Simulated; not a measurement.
# LaAl2N3: a trial structure relaxed, part 2 of 3

Aim: relax a trial structure of LaAl2N3 and see where it ends.

DFT PBE, scalar-relativistic, plane waves, PAW.

### 4 Coarse relaxation, continued

The end of the coarse run is made exact in the group found at a tolerance of 0.06 Å and reduced to its primitive cell.

input.yaml

```yaml
crystal:
  lattice:
    - [5.3618151877, 0.0, 0.0]
    - [-2.6809075939, 4.643468163, 0.0]
    - [0.0, 0.0, 2.7769008907]
  atoms:
    - { symbol: La, position: [0.0, 0.0, 0.0] }
    - { symbol: Al, position: [0.6666666667, 0.3333333333, 0.0] }
    - { symbol: Al, position: [0.3333333333, 0.6666666667, 0.0] }
    - { symbol: "N", position: [0.5, 0.5, 0.5] }
    - { symbol: "N", position: [0.5, 0.0, 0.5] }
    - { symbol: "N", position: [0.0, 0.5, 0.5] }
basis:
  ecutwfc: 420
kpoints:
  mp_grid: { grid: [6, 6, 6] }
hamiltonian:
  xc: pbe
scf:
  occupations: { method: gaussian, width: 0.1 }
  lower_state_search: "off"
output:
  forces: true
  stress: true
  eigenvalues: true
relax:
  adjacent_minimum: "off"
  f_tol: 0.04
  max_steps: 70
  cell: { stress_tol: 0.4 }
```

On the command line:

```console
$ dft run input.yaml --threads 1 --pin off --max-ram 2560MiB --backend cpu --events-out ev --progress --plain --runs-dir out
```

The log of the run (excerpt; [...] marks lines left out):

```text
[...]
relax step   5: F+E_penalty+E_count = -8479.20644791 eV  Δ(F+E_penalty+E_count) = +7.759e-4 eV  max|allowed force component| = 1.773e-17 eV/Å  Δτ_max = 0.0000 Å  P = +0.066 GPa  Ω = 68.798 Å³  stress off target by 6.74e-2 GPa  SCF on the basis re-selected at this cell (its energy is not [...]
SCF converged after 4 iterations
Free energy (F): -8479.206448 eV
[...]
E sigma→0 (E₀):  -8479.201652 eV
[...]
  atoms:
    - { symbol: La, position: [-1.2302509096694543e-35, -8.640856166040814e-36, -7.465335186644861e-35] }
    - { symbol: Al, position: [0.6666666666666669, 0.3333333333333333, 1.5653122165545675e-35] }
    - { symbol: Al, position: [0.33333333333333337, 0.6666666666666667, 2.2877640088105216e-35] }
    - { symbol: N, position: [0.5, 0.5, 0.5] }
    - { symbol: N, position: [0.5, -4.038967846418261e-28, 0.5] }
    - { symbol: N, position: [1.4398583606894201e-36, 0.5, 0.5] }
```

Run time: 11 s. Hardware: 1 thread of Intel Xeon Platinum 8488C (Sapphire Rapids), shared host; peak memory 0.44 GiB.

### 5 Full relaxation

The end of the coarse run is made exact in the group found at a tolerance of 0.06 Å and reduced to its primitive cell.

input.yaml

```yaml
crystal:
  lattice:
    - [5.3645044065, 0.0, 0.0]
    - [-2.6822522033, 4.6457970947, 0.0]
    - [0.0, 0.0, 2.7604873453]
  atoms:
    - { symbol: La, position: [0.0, 0.0, 0.0] }
    - { symbol: Al, position: [0.6666666667, 0.3333333333, 0.0] }
    - { symbol: Al, position: [0.3333333333, 0.6666666667, 0.0] }
    - { symbol: "N", position: [0.5, 0.5, 0.5] }
    - { symbol: "N", position: [0.5, 0.0, 0.5] }
    - { symbol: "N", position: [0.0, 0.5, 0.5] }
basis:
  ecutwfc: 420
kpoints:
  mp_grid: { grid: [12, 12, 14] }
hamiltonian:
  xc: pbe
scf:
  occupations: { method: gaussian, width: 0.1 }
output:
  forces: true
  stress: true
  eigenvalues: true
relax:
  adjacent_minimum: "off"
  f_tol: 0.01
  max_steps: 80
  cell: { stress_tol: 0.05 }
```

On the command line:

```console
$ dft run input.yaml --threads 1 --pin off --max-ram 2560MiB --backend cpu --events-out ev --progress --plain --runs-dir out
```

The log of the run:

```text
Warning: RAYON_NUM_THREADS=1 ignored (pool sized by the plan → 1); use --threads N
Engine: dft, x86_64-unknown-linux-gnu
Pseudopotentials: kind: paw
Pseudopotential: La, paw, valence charge 11, recommended cutoff 420 eV (normal), La.paw
Pseudopotential: Al, paw, valence charge 3, recommended cutoff 420 eV (normal), Al.paw
Pseudopotential: N, paw, valence charge 5, recommended cutoff 420 eV (normal), N.paw
Functional definition: PBE
  parameter kappa = 0.804
  parameter beta = 0.06672455060314922
  exchange = pbe_x(kappa = kappa, mu = beta*pi^2/3)
  correlation = pbe_c(beta = beta)
Crystal: 6 atoms, lattice volume = 68.798 Å³
Basis set: ecut = 420 eV, 1323 PW (Γ), exchange–correlation on 72×72×40 points (8 copies of the dense FFT grid, shifted against one another)
Bands: 22, of which v1, the nominal top of the filled ones, is band 16 counted from 1 (15 counted from 0)
Symmetry: 24 space group operations
Space group: P6/mmm (ITA 191), of the structure as read, at distance tolerance 4.1e-5 Å
k-points: 152 of 2016
Non-local potential: La, projectors of the file, l = 0: 3, l = 1: 2, l = 2: 2, l = 3: 3
Non-local potential: Al, projectors of the file, l = 0: 2, l = 1: 2, l = 2: 1
Non-local potential: N, projectors of the file, l = 0: 2, l = 1: 2, l = 2: 1
PAW form: soft (Blöchl's): semilocal exchange-correlation on the pseudo side does not see the compensation charge
PAW one-centre angular grid: La, 590 points (default); XC on 64 Gauss nodes
PAW one-centre angular grid: Al, 110 points (default); XC on 64 Gauss nodes
PAW one-centre angular grid: N, 110 points (default); XC on 64 Gauss nodes
Initial density: superposition of atomic densities (neutral atoms: chi_scale 0, normalization atom), corrected by the library's trained network
Initial wavefunctions: pseudopotential atomic-orbital guess
Functional: x = pbe(κ = 0.804, μ = 0.2195149727645171), c = pbe(β = 0.06672455060314922)
SCF iter   1: F=—  HF=-8479.156982 eV  |F-HF|=—  |Δ(HF+E_count)|=         —  Δρ=1.07e-2  dr2=1.06e-1  ethr=1.77e-3  ⟨swp⟩=5.1  Hψ=15067  notcnv=0
preconditioner: auto → Kerker (q_TF=auto, 2.402 Å⁻¹)  [metal: Δε(μ)=0.002 eV  Ē_g=9.683 eV  σ=0.100 eV  W_gap=0.01  n_scr=14 (ndim 8)  ℏωp=24.5 eV  f_vac=0.000  D(μ)=2.13/eV (n_scr^D=14)]
SCF iter   2: F=—  HF=-8479.142645 eV  |F-HF|=—  |Δ(HF+E_count)|=   1.43e-2  Δρ=5.24e-3  dr2=1.34e-2  ethr=3.32e-4  ⟨swp⟩=2.0  Hψ=5191  notcnv=0  defer=231
SCF iter   3: F=—  HF=-8479.140446 eV  |F-HF|=—  |Δ(HF+E_count)|=   2.20e-3  Δρ=2.40e-3  dr2=3.01e-3  ethr=4.18e-5  ⟨swp⟩=2.7  Hψ=5189  notcnv=0  defer=231
SCF iter   4: F=—  HF=-8479.139930 eV  |F-HF|=—  |Δ(HF+E_count)|=   5.16e-4  Δρ=2.96e-4  dr2=3.99e-5  ethr=9.41e-6  ⟨swp⟩=2.2  Hψ=5275  notcnv=0  defer=231
SCF iter   5: F=—  HF=-8479.139888 eV  |F-HF|=—  |Δ(HF+E_count)|=   4.18e-5  Δρ=6.20e-5  dr2=3.09e-6  ethr=1.25e-7  ⟨swp⟩=2.5  Hψ=5424  notcnv=0  defer=230
SCF iter   6: F=—  HF=-8479.139888 eV  |F-HF|=—  |Δ(HF+E_count)|=   4.19e-7  Δρ=1.31e-5  dr2=1.85e-7  ethr=9.66e-9  ⟨swp⟩=2.3  Hψ=5260  notcnv=0  defer=230
SCF iter   7: F=-8479.139888 eV  HF=-8479.139888 eV  |F-HF|=7.60e-9  |Δ(HF+E_count)|=   3.89e-9  Δρ=3.83e-6  dr2=1.24e-8  ethr=3.13e-10  ⟨swp⟩=8.9  Hψ=13905  notcnv=0
SCF 1 converged in 7 iterations: F = -8479.139888 eV  dr2 = 1.24e-8
relax step   1: F+E_penalty+E_count = -8479.13988780 eV  Δ(F+E_penalty+E_count) = +0.000e0 eV  max|allowed force component| = 2.159e-17 eV/Å  Δτ_max = 0.0000 Å  P = +0.679 GPa  Ω = 68.798 Å³  (7 SCF iters, dr2 threshold 1.00e-7 eV, accepted)
Crystal: 6 atoms, lattice volume = 68.847 Å³
Initial density: handed on by an earlier stage of this run
Initial wavefunctions: those handed on with the density
iter 1 solved again at ethr=1.31e-6 eV; its pass at ethr=3.10e-3 eV (dr2=4.21e-4 eV) is discarded
SCF iter   1: F=—  HF=-8479.139464 eV  |F-HF|=—  |Δ(HF+E_count)|=         —  Δρ=9.35e-4  dr2=4.12e-4  ethr=1.31e-6  ⟨swp⟩=2.3  Hψ=22151  notcnv=0
preconditioner: auto → Kerker (q_TF=auto, 2.401 Å⁻¹)  [metal: Δε(μ)=0.024 eV  Ē_g=9.811 eV  σ=0.100 eV  W_gap=0.14  n_scr=14 (ndim 8)  ℏωp=24.5 eV  f_vac=0.000  D(μ)=2.40/eV (n_scr^D=14)]
SCF iter   2: F=—  HF=-8479.139366 eV  |F-HF|=—  |Δ(HF+E_count)|=   9.75e-5  Δρ=5.03e-4  dr2=1.00e-4  ethr=1.29e-6  ⟨swp⟩=2.6  Hψ=5107  notcnv=0
SCF iter   3: F=—  HF=-8479.139348 eV  |F-HF|=—  |Δ(HF+E_count)|=   1.83e-5  Δρ=2.35e-4  dr2=3.80e-5  ethr=3.14e-7  ⟨swp⟩=2.2  Hψ=4816  notcnv=0
SCF iter   4: F=—  HF=-8479.139341 eV  |F-HF|=—  |Δ(HF+E_count)|=   6.90e-6  Δρ=4.03e-5  dr2=1.09e-6  ethr=1.19e-7  ⟨swp⟩=2.4  Hψ=5628  notcnv=0
SCF iter   5: F=-8479.139341 eV  HF=-8479.139341 eV  |F-HF|=3.49e-9  |Δ(HF+E_count)|=   3.56e-9  Δρ=8.42e-6  dr2=4.21e-8  ethr=1.87e-9  ⟨swp⟩=5.5  Hψ=14782  notcnv=0
SCF 2 converged in 5 iterations: F = -8479.139341 eV  dr2 = 4.21e-8
relax step   2: F+E_penalty+E_count = -8479.13934122 eV  Δ(F+E_penalty+E_count) = +5.466e-4 eV  max|allowed force component| = 3.816e-17 eV/Å  Δτ_max = 0.0000 Å  P = +0.351 GPa  Ω = 68.847 Å³  energy of the carried Pulay correction = -9.285e-5 eV  (5 SCF iters, dr2 threshold 6.00e-7 eV, rejected (line search))
Crystal: 6 atoms, lattice volume = 69.007 Å³
Basis set: ecut = 420 eV, 1359 PW (Γ), exchange–correlation on 72×72×40 points (8 copies of the dense FFT grid, shifted against one another)
iter 1 solved again at ethr=2.28e-7 eV; its pass at ethr=3.10e-3 eV (dr2=7.29e-5 eV) is discarded
SCF iter   1: F=—  HF=-8479.140463 eV  |F-HF|=—  |Δ(HF+E_count)|=         —  Δρ=5.45e-4  dr2=8.70e-5  ethr=2.28e-7  ⟨swp⟩=2.9  Hψ=22309  notcnv=0
preconditioner: auto → Kerker (q_TF=auto, 2.400 Å⁻¹)  [metal: Δε(μ)=0.006 eV  Ē_g=9.792 eV  σ=0.100 eV  W_gap=0.04  n_scr=14 (ndim 8)  ℏωp=24.5 eV  f_vac=0.000  D(μ)=2.51/eV (n_scr^D=14)]
SCF iter   2: F=—  HF=-8479.140413 eV  |F-HF|=—  |Δ(HF+E_count)|=   5.00e-5  Δρ=2.82e-4  dr2=3.03e-5  ethr=2.28e-7  ⟨swp⟩=1.0  Hψ=3344  notcnv=0
SCF iter   3: F=—  HF=-8479.140406 eV  |F-HF|=—  |Δ(HF+E_count)|=   6.57e-6  Δρ=5.17e-5  dr2=2.26e-6  ethr=9.48e-8  ⟨swp⟩=2.0  Hψ=5407  notcnv=0
SCF iter   4: F=—  HF=-8479.140406 eV  |F-HF|=—  |Δ(HF+E_count)|=   5.24e-7  Δρ=1.58e-5  dr2=2.65e-7  ethr=7.05e-9  ⟨swp⟩=3.0  Hψ=6125  notcnv=0
SCF iter   5: F=—  HF=-8479.140406 eV  |F-HF|=—  |Δ(HF+E_count)|=   5.33e-8  Δρ=2.47e-6  dr2=3.04e-9  ethr=8.29e-10  ⟨swp⟩=2.3  Hψ=5061  notcnv=0
SCF iter   6: F=—  HF=-8479.140406 eV  |F-HF|=—  |Δ(HF+E_count)|=  4.07e-10  Δρ=3.15e-7  dr2=6.75e-11  ethr=9.51e-12  ⟨swp⟩=2.7  Hψ=5686  notcnv=0
SCF iter   7: F=-8479.140406 eV  HF=-8479.140406 eV  |F-HF|=0.00e0  |Δ(HF+E_count)|=  1.82e-12  Δρ=6.41e-8  dr2=1.91e-12  ethr=1.00e-12  ⟨swp⟩=4.1  Hψ=11070  notcnv=0
SCF 3 converged in 7 iterations: F = -8479.140406 eV  dr2 = 1.91e-12
relax step   3: F+E_penalty+E_count = -8479.14040572 eV  Δ(F+E_penalty+E_count) = -5.179e-4 eV  max|allowed force component| = 6.245e-17 eV/Å  Δτ_max = 0.0000 Å  P = +0.103 GPa  Ω = 69.007 Å³  energy of the carried Pulay correction = -5.287e-4 eV  (7 SCF iters, accepted)
Crystal: 6 atoms, lattice volume = 69.039 Å³
iter 1 solved again at ethr=4.36e-8 eV; its pass at ethr=3.10e-3 eV (dr2=1.39e-5 eV) is discarded
SCF iter   1: F=—  HF=-8479.140417 eV  |F-HF|=—  |Δ(HF+E_count)|=         —  Δρ=1.44e-4  dr2=1.38e-5  ethr=4.36e-8  ⟨swp⟩=2.3  Hψ=21167  notcnv=0
preconditioner: auto → Kerker (q_TF=auto, 2.400 Å⁻¹)  [metal: Δε(μ)=0.007 eV  Ē_g=9.791 eV  σ=0.100 eV  W_gap=0.04  n_scr=14 (ndim 8)  ℏωp=24.5 eV  f_vac=0.000  D(μ)=2.49/eV (n_scr^D=14)]
SCF iter   2: F=—  HF=-8479.140378 eV  |F-HF|=—  |Δ(HF+E_count)|=   3.86e-5  Δρ=6.75e-5  dr2=2.58e-6  ethr=4.30e-8  ⟨swp⟩=1.9  Hψ=4600  notcnv=0
iter 3 did not close the SCF: its close was put off for the readings that it lacked (scf_convergence_deferred on its scf_iter line)
SCF iter   3: F=-8479.140378 eV  HF=-8479.140378 eV  |F-HF|=8.61e-8  |Δ(HF+E_count)|=   6.68e-7  Δρ=1.33e-5  dr2=1.57e-7  ethr=8.06e-9  ⟨swp⟩=2.6  Hψ=5824  notcnv=0
iter 4 did not close the SCF: its close was put off for the readings that it lacked (scf_convergence_deferred on its scf_iter line)
SCF iter   4: F=-8479.140378 eV  HF=-8479.140378 eV  |F-HF|=4.58e-10  |Δ(HF+E_count)|=   2.47e-8  Δρ=3.63e-6  dr2=6.90e-9  ethr=4.91e-10  ⟨swp⟩=2.2  Hψ=5570  notcnv=0
iter 5 did not close the SCF: its close was put off for the readings that it lacked (scf_convergence_deferred on its scf_iter line)
SCF iter   5: F=-8479.140378 eV  HF=-8479.140378 eV  |F-HF|=3.64e-11  |Δ(HF+E_count)|=  1.27e-11  Δρ=6.38e-7  dr2=3.05e-10  ethr=2.16e-11  ⟨swp⟩=2.0  Hψ=5009  notcnv=0
SCF iter   6: F=-8479.140378 eV  HF=-8479.140378 eV  |F-HF|=7.28e-12  |Δ(HF+E_count)|=  4.37e-11  Δρ=1.62e-7  dr2=1.32e-11  ethr=1.00e-12  ⟨swp⟩=1.0  Hψ=9789  notcnv=0
SCF 4 converged in 6 iterations: F = -8479.140378 eV  dr2 = 1.32e-11
relax step   4: F+E_penalty+E_count = -8479.14037761 eV  Δ(F+E_penalty+E_count) = +2.811e-5 eV  max|allowed force component| = 7.710e-17 eV/Å  Δτ_max = 0.0000 Å  P = +0.003 GPa  Ω = 69.039 Å³  energy of the carried Pulay correction = -6.070e-4 eV  (6 SCF iters, dr2 threshold 3.62e-7 eV, accepted)
Initial wavefunctions: pseudopotential atomic-orbital guess (no wavefunctions were taken with the density)
iter 1 solved again at ethr=3.58e-8 eV; its pass at ethr=3.10e-3 eV (dr2=1.14e-5 eV) is discarded
SCF iter   1: F=—  HF=-8479.141013 eV  |F-HF|=—  |Δ(HF+E_count)|=         —  Δρ=1.99e-5  dr2=4.55e-8  ethr=3.58e-8  ⟨swp⟩=3.2  Hψ=25625  notcnv=0
preconditioner: auto → Kerker (q_TF=auto, 2.400 Å⁻¹)  [metal: Δε(μ)=0.006 eV  Ē_g=9.792 eV  σ=0.100 eV  W_gap=0.04  n_scr=14 (ndim 8)  ℏωp=24.5 eV  f_vac=0.000  D(μ)=2.50/eV (n_scr^D=14)]
SCF iter   2: F=—  HF=-8479.140976 eV  |F-HF|=—  |Δ(HF+E_count)|=   3.69e-5  Δρ=9.75e-6  dr2=7.06e-9  ethr=1.42e-10  ⟨swp⟩=2.0  Hψ=5539  notcnv=0
SCF iter   3: F=—  HF=-8479.140976 eV  |F-HF|=—  |Δ(HF+E_count)|=   3.85e-8  Δρ=2.32e-6  dr2=4.29e-10  ethr=2.21e-11  ⟨swp⟩=2.0  Hψ=5217  notcnv=0
iter 4 did not close the SCF: its close was put off for the readings that it lacked (scf_convergence_deferred on its scf_iter line)
SCF iter   4: F=-8479.140976 eV  HF=-8479.140976 eV  |F-HF|=1.82e-12  |Δ(HF+E_count)|=   2.24e-9  Δρ=1.54e-7  dr2=4.80e-12  ethr=1.34e-12  ⟨swp⟩=2.0  Hψ=5447  notcnv=0
iter 5 did not close the SCF: its close was put off for the readings that it lacked (scf_convergence_deferred on its scf_iter line)
SCF iter   5: F=-8479.140976 eV  HF=-8479.140976 eV  |F-HF|=1.82e-12  |Δ(HF+E_count)|=  7.28e-12  Δρ=2.42e-8  dr2=2.91e-13  ethr=1.00e-12  ⟨swp⟩=1.0  Hψ=3344  notcnv=0
iter 6 did not close the SCF: its close was put off for the readings that it lacked (scf_convergence_deferred on its scf_iter line)
SCF iter   6: F=-8479.140976 eV  HF=-8479.140976 eV  |F-HF|=1.82e-12  |Δ(HF+E_count)|=  1.82e-12  Δρ=6.61e-9  dr2=5.08e-14  ethr=1.00e-12  ⟨swp⟩=1.0  Hψ=3344  notcnv=0
iter 7 did not close the SCF: its close was put off for the readings that it lacked (scf_convergence_deferred on its scf_iter line)
SCF iter   7: F=-8479.140976 eV  HF=-8479.140976 eV  |F-HF|=3.64e-12  |Δ(HF+E_count)|=    0.00e0  Δρ=1.43e-9  dr2=2.42e-15  ethr=1.00e-12  ⟨swp⟩=1.0  Hψ=3344  notcnv=0
SCF iter   8: F=-8479.140976 eV  HF=-8479.140976 eV  |F-HF|=1.82e-12  |Δ(HF+E_count)|=  1.82e-12  Δρ=3.53e-10  dr2=7.69e-17  ethr=1.00e-12  ⟨swp⟩=1.5  Hψ=7378  notcnv=0
SCF 5 converged in 8 iterations: F = -8479.140976 eV  dr2 = 7.69e-17
relax step   5: F+E_penalty+E_count = -8479.14097582 eV  Δ(F+E_penalty+E_count) = -5.982e-4 eV  max|allowed force component| = 7.787e-17 eV/Å  Δτ_max = 0.0000 Å  P = +0.017 GPa  Ω = 69.039 Å³  stress off target by 1.89e-2 GPa  SCF on the basis re-selected at this cell (its energy is not comparable with the rows above)  (8 SCF iters)
basis re-selected at this cell: Δ(F+E_penalty+E_count) = -5.982e-4 eV, ΔP = +0.014 GPa vs the last step (what re-selecting the basis moved, of the pressure what is left beyond the Pulay correction that the steps carried, after the strain that the cell walked since its last selection, with what the two solves' SCF thresholds leave and, on support functions, any second-order correction that the steps lacked; it is no measure of the basis error at this ecutwfc). This SCF's stress stands 1.89e-2 GPa from its target on what of the cell is left free (relax.cell.stress_tol is 5.00e-2 GPa) and its largest allowed force component is 7.79e-17 eV/Å (relax.f_tol is 1.00e-2 eV/Å): within both
SCF converged after 8 iterations
Free energy (F): -8479.140976 eV
Harris-Foulkes:  -8479.140976 eV  (|F-HF|=1.82e-12)
Internal energy: -8479.128502 eV  (E = F + TS)
E sigma→0 (E₀):  -8479.134739 eV
Entropy (-TS):   -0.012474 eV (-2.079 meV/atom)
Fermi energy:    12.477388 eV
--- Per-component energies (eV) ---
  E_band       = 95.249532
  E_kinetic    = 640.707615
  E_local      = -698.128109  (includes V_loc(G=0)·N_el)
  E_nonlocal   = 251.784645
  E_hartree    = 235.025262
  E_xc         = -404.348959
  E_vxc        = -441.969456  (∫ρ·V_xc dr)
  E_paw        = -6732.352836  (= ΣΔE_a)
  E_vpaw       = -127.195960  (= ΣTr[D̂ρ^β])
  E_aug_tail   = 0.000271  (compensation charges beyond the density's cutoff)
  E_ewald      = -1771.816392
  E_smearing   = -0.012474  (= −TS)
  E_closure    = 0.000000  (closes the sum)
  Σ components = -8479.140976   (vs F -8479.140976, Δ=0.00e0)
--- Forces (eV/Å), atoms counted from 1 ---
  atom   1  La    -0.00000000     0.00000000     0.00000000
  atom   2  Al    -0.00000000    -0.00000000    -0.00000000
  atom   3  Al     0.00000000     0.00000000     0.00000000
  atom   4  N      0.00000000     0.00000000     0.00000000
  atom   5  N      0.00000000     0.00000000     0.00000000
  atom   6  N     -0.00000000    -0.00000000     0.00000000
  max |Σ_I F_I| component: 2.08e-17 eV/Å
--- Stress (GPa, compression-positive) ---
        0.018867       0.000000       0.000000
        0.000000       0.018867      -0.000000
       -0.000000      -0.000000       0.013166
  P = ⅓ Tr σ = 0.0170 GPa (0.170 kbar)
--- Band table (eV; the first three rows and the last of 152) ---
  k-point 0: bands = ["-20.7899", "-4.5556", "-4.5556", "-3.6376", "-1.1717", "-1.1717", "-1.0688", "4.3444", "8.5610", "8.5610", "11.1831", "11.7436", "12.0214", "12.2963", "12.2963", "12.3839", "12.3839", "14.0036", "14.0036", "14.2521", "14.2521", "14.8312"]
  k-point 1: bands = ["-20.7383", "-4.5085", "-4.5085", "-3.5853", "-1.4638", "-1.1179", "-1.1179", "4.4149", "8.5703", "8.5703", "10.5544", "11.8844", "11.8844", "12.0651", "12.3094", "12.3906", "12.3906", "13.9873", "13.9873", "14.3966", "14.3966", "14.8221"]
  k-point 2: bands = ["-20.5895", "-4.3733", "-4.3733", "-3.4846", "-2.3954", "-0.9610", "-0.9610", "4.6206", "8.5805", "8.5805", "9.3521", "10.9650", "10.9650", "12.1915", "12.3988", "12.3988", "13.3179", "13.9615", "13.9615", "14.5642", "14.5642", "14.7867"]
  k-point 151: bands = ["-19.5492", "-7.0065", "-3.5382", "-3.5382", "-1.0907", "-1.0907", "0.2779", "6.1144", "6.1144", "7.2288", "8.4999", "8.4999", "10.2854", "10.6451", "10.6451", "11.6493", "13.7099", "13.7099", "14.3754", "14.3754", "14.5063", "14.7028"]
--- Relaxed structure (4 steps of the walk, 3 accepted, 1 SCFs on fresh bases) ---
  F+E_penalty+E_count = -8479.14097582 eV   max|allowed force component| = 7.787e-17 eV/Å   (the final SCF, on the basis selected at the relaxed cell)
  cell:  # Å, volume = 69.0386 Å³
    - [5.366246074034866, 2.8876814005584135e-11, 3.148307418382696e-19]
    - [-2.683123037042441, 4.647305423058265, -1.57415370920602e-19]
    - [1.6200681608293426e-19, 0.0, 2.768346477335656]
  atoms:
    - { symbol: La, position: [-1.2100675155239946e-36, 6.522375286804371e-38, -2.4224913628857156e-37] }
    - { symbol: Al, position: [0.6666666666666666, 0.33333333333333326, 4.81482486096809e-35] }
    - { symbol: Al, position: [0.3333333333333332, 0.6666666666666666, -2.571774519046257e-35] }
    - { symbol: N, position: [0.4999999999999999, 0.4999999999999999, 0.5] }
    - { symbol: N, position: [0.4999999999999999, 4.039905787063869e-28, 0.5] }
    - { symbol: N, position: [-1.5094985754223756e-20, 0.49999999999999994, 0.5] }
```

Run time: 51 s. Hardware: 1 thread of Intel Xeon Platinum 8488C (Sapphire Rapids), shared host; peak memory 0.57 GiB.

The steps of the relaxation:

| step | energy from step 1 (eV/cell) | largest force component (eV/Å) | pressure (GPa) | volume (Å³) |
| --- | --- | --- | --- | --- |
| 1 | 0.0000 | 0.0000 | 0.68 | 68.80 |
| 2 | 0.0005 | 0.0000 | 0.35 | 68.85 |
| 3 | -0.0005 | 0.0000 | 0.10 | 69.01 |
| 4 | -0.0005 | 0.0000 | 0.00 | 69.04 |
| 5 | -0.0011 | 0.0000 | 0.02 | 69.04 |

Step 1 is the start. Step 5 repeats the geometry before it on a plane-wave basis chosen anew for that cell, so its energy need not be comparable with the rows above. Step 2 was tried and not accepted.

|  | before | after | change |
| --- | --- | --- | --- |
| a (Å) | 5.365 | 5.366 | 0.0 % |
| b (Å) | 5.365 | 5.366 | 0.0 % |
| c (Å) | 2.760 | 2.768 | +0.3 % |
| volume (Å³/atom) | 11.47 | 11.51 | +0.3 % |
| shortest distance (Å) | 2.074 | 2.077 | +0.1 % |
| space group (0.01 Å) | P6/mmm | P6/mmm | same |

The run keeps the 24 symmetry operations of the start, so it could not have lowered the symmetry.

[end of part 2 of 3]
